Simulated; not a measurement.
**Li (R-3m): scan of one input key**

A script is to give a scan of one input key; the system is Li (R-3m).

Program: an electronic-structure code, driven from Python. Level of theory: DFT PBEsol, plane waves, PAW. These are calculated values, not measurements.

### Step 1. The structure

It takes space group R-3m (No. 166, trigonal). The conventional cell has a = 3.101 Å, b = 3.101 Å, c = 22.765 Å, α = 90.00°, β = 90.00°, γ = 120.00°. Li (site symmetry -3m) has 12 Li at 3.10 Å as nearest neighbours. Li (site symmetry 3m) has 12 Li at 3.09 to 3.10 Å as nearest neighbours.

li.cif, read by the script:

```cif
data_Li
_cell_length_a 7.796647
_cell_length_b 7.796647
_cell_length_c 7.796647
_cell_angle_alpha 22.94149
_cell_angle_beta 22.94149
_cell_angle_gamma 22.94149
_symmetry_space_group_name_H-M 'P 1'
_symmetry_Int_Tables_number 1
loop_
_symmetry_equiv_pos_as_xyz
'x, y, z'
loop_
_atom_site_label
_atom_site_type_symbol
_atom_site_fract_x
_atom_site_fract_y
_atom_site_fract_z
Li1 Li    0.000000    0.000000    0.000000
Li2 Li    0.222000    0.222000    0.222000
Li3 Li    0.778000    0.778000    0.778000
```

### Step 2. The script

edit_li.py

```python
"""Editing single keys of the input for Li."""

import logging
import sys

import dft as az
from ase.io import read

logging.basicConfig(stream=sys.stdout, format="%(name)s: %(message)s")
log = logging.getLogger("calc")
log.setLevel(logging.INFO)


def main() -> None:
    atoms = read("li.cif")
    system = az.Crystal.from_ase(atoms)

    calculation = (
        system.calculation()
        .pseudopotentials("paw")
        .occupations(az.OccupationsMethod.FERMI_DIRAC, width=0.15)
        .basis(470)  # plane waves up to this kinetic energy
        .functional("pbesol")
        .kpoints(density=3.1)
        .band_table()  # levels at the mesh points
    )
    typed = calculation.input()
    rows = []
    for value in [1, 2, 3]:
        edited = typed.set(az.key.basis.xc_grid, value)
        report = az.Session.from_dict(edited).plan().execute().report
        rows.append((value, report["free_energy_ev"], report["n_iterations"], len(report["eigenvalues_ev"][0]) if "eigenvalues_ev" in report else 0))
    log.info("       xc grid            F eV      iterations    bands listed")
    for row in rows:
        log.info(f"{str(row[0]):>14s}  {row[1]:14.5f}  {row[2]:14d}  {row[3]:14d}")


if __name__ == "__main__":
    main()
```

### Step 3. The calls as engine input

The package turns the script's settings into the engine's input (first run):

```yaml
crystal:
  lattice:
    - [7.796647, 0.0, 0.0]
    - [7.179958613762067, 3.039062149294236, 0.0]
    - [7.179958613762067, 1.4569616787219544, 2.667051070753729]
  atoms:
    - { symbol: Li, position: [0.0, 0.0, 0.0] }
    - { symbol: Li, position: [0.2220000000000001, 0.22199999999999995, 0.222] }
    - { symbol: Li, position: [0.7780000000000002, 0.778, 0.778] }
basis:
  ecutwfc: 470.0
  xc_grid: 1
kpoints:
  mp_grid:
    kspacing: 0.3225806451612903
hamiltonian:
  xc: pbesol
  pseudopotentials:
    kind: paw
scf:
  occupations:
    method: fermi_dirac
    width: 0.15
output:
  eigenvalues: true
```

### Step 4. The run

Started as:

```sh
$ python edit_li.py
```

What it wrote:

```text
calc:        xc grid            F eV      iterations    bands listed
calc:              1      -609.04284               6               9
calc:              2      -609.04284               6               9
calc:              3      -609.04284               6               9
```

Run time: 6.4 s. Hardware: 1 thread of Arm Neoverse V1, shared host; peak memory 0.43 GiB.

### Step 5. Inputs of later runs

The engine's inputs for the other runs:

Run 2, against run 1:

```diff
@@ -12 +12 @@
-  xc_grid: 1
+  xc_grid: 2
```

Run 3, against run 1:

```diff
@@ -12 +12 @@
-  xc_grid: 1
+  xc_grid: 3
```

### Step 6. The engine's runs

From the records of these 3 runs:

```
run  basis.xc_grid  energy from run 3 (meV/atom)  SCF cycles  CPU time (s)
  1              1                          0.00           6           1.8
  2              2                          0.00           6           1.8
  3              3                          0.00           6           1.8
```

Energies are free energies F = E - TS of the smeared occupations. 

### Step 7. Summary of results

```
                              quantity           value
                         runs compared               3
       last run but one, from the last  +0.00 meV/atom
within 5 meV/atom of the last run from               1
```

From basis.xc_grid 1 on, the energy stays within 1 meV/atom of the last run. What to keep in mind:
- Total energies depend on the potentials; only differences at equal settings carry meaning. A total without «per atom» is that of the cell as typed.
- The computed bands are complete only to about 4.2 eV above the Fermi level.
- For a metal this k-point mesh is coarse: forces and stresses can move by several per cent on a finer one, and energies by some meV an atom.
- The smearing is wide enough that free energy and stress hold a thermal part of the electrons.
- This isn't the structure that Li takes at ambient conditions.
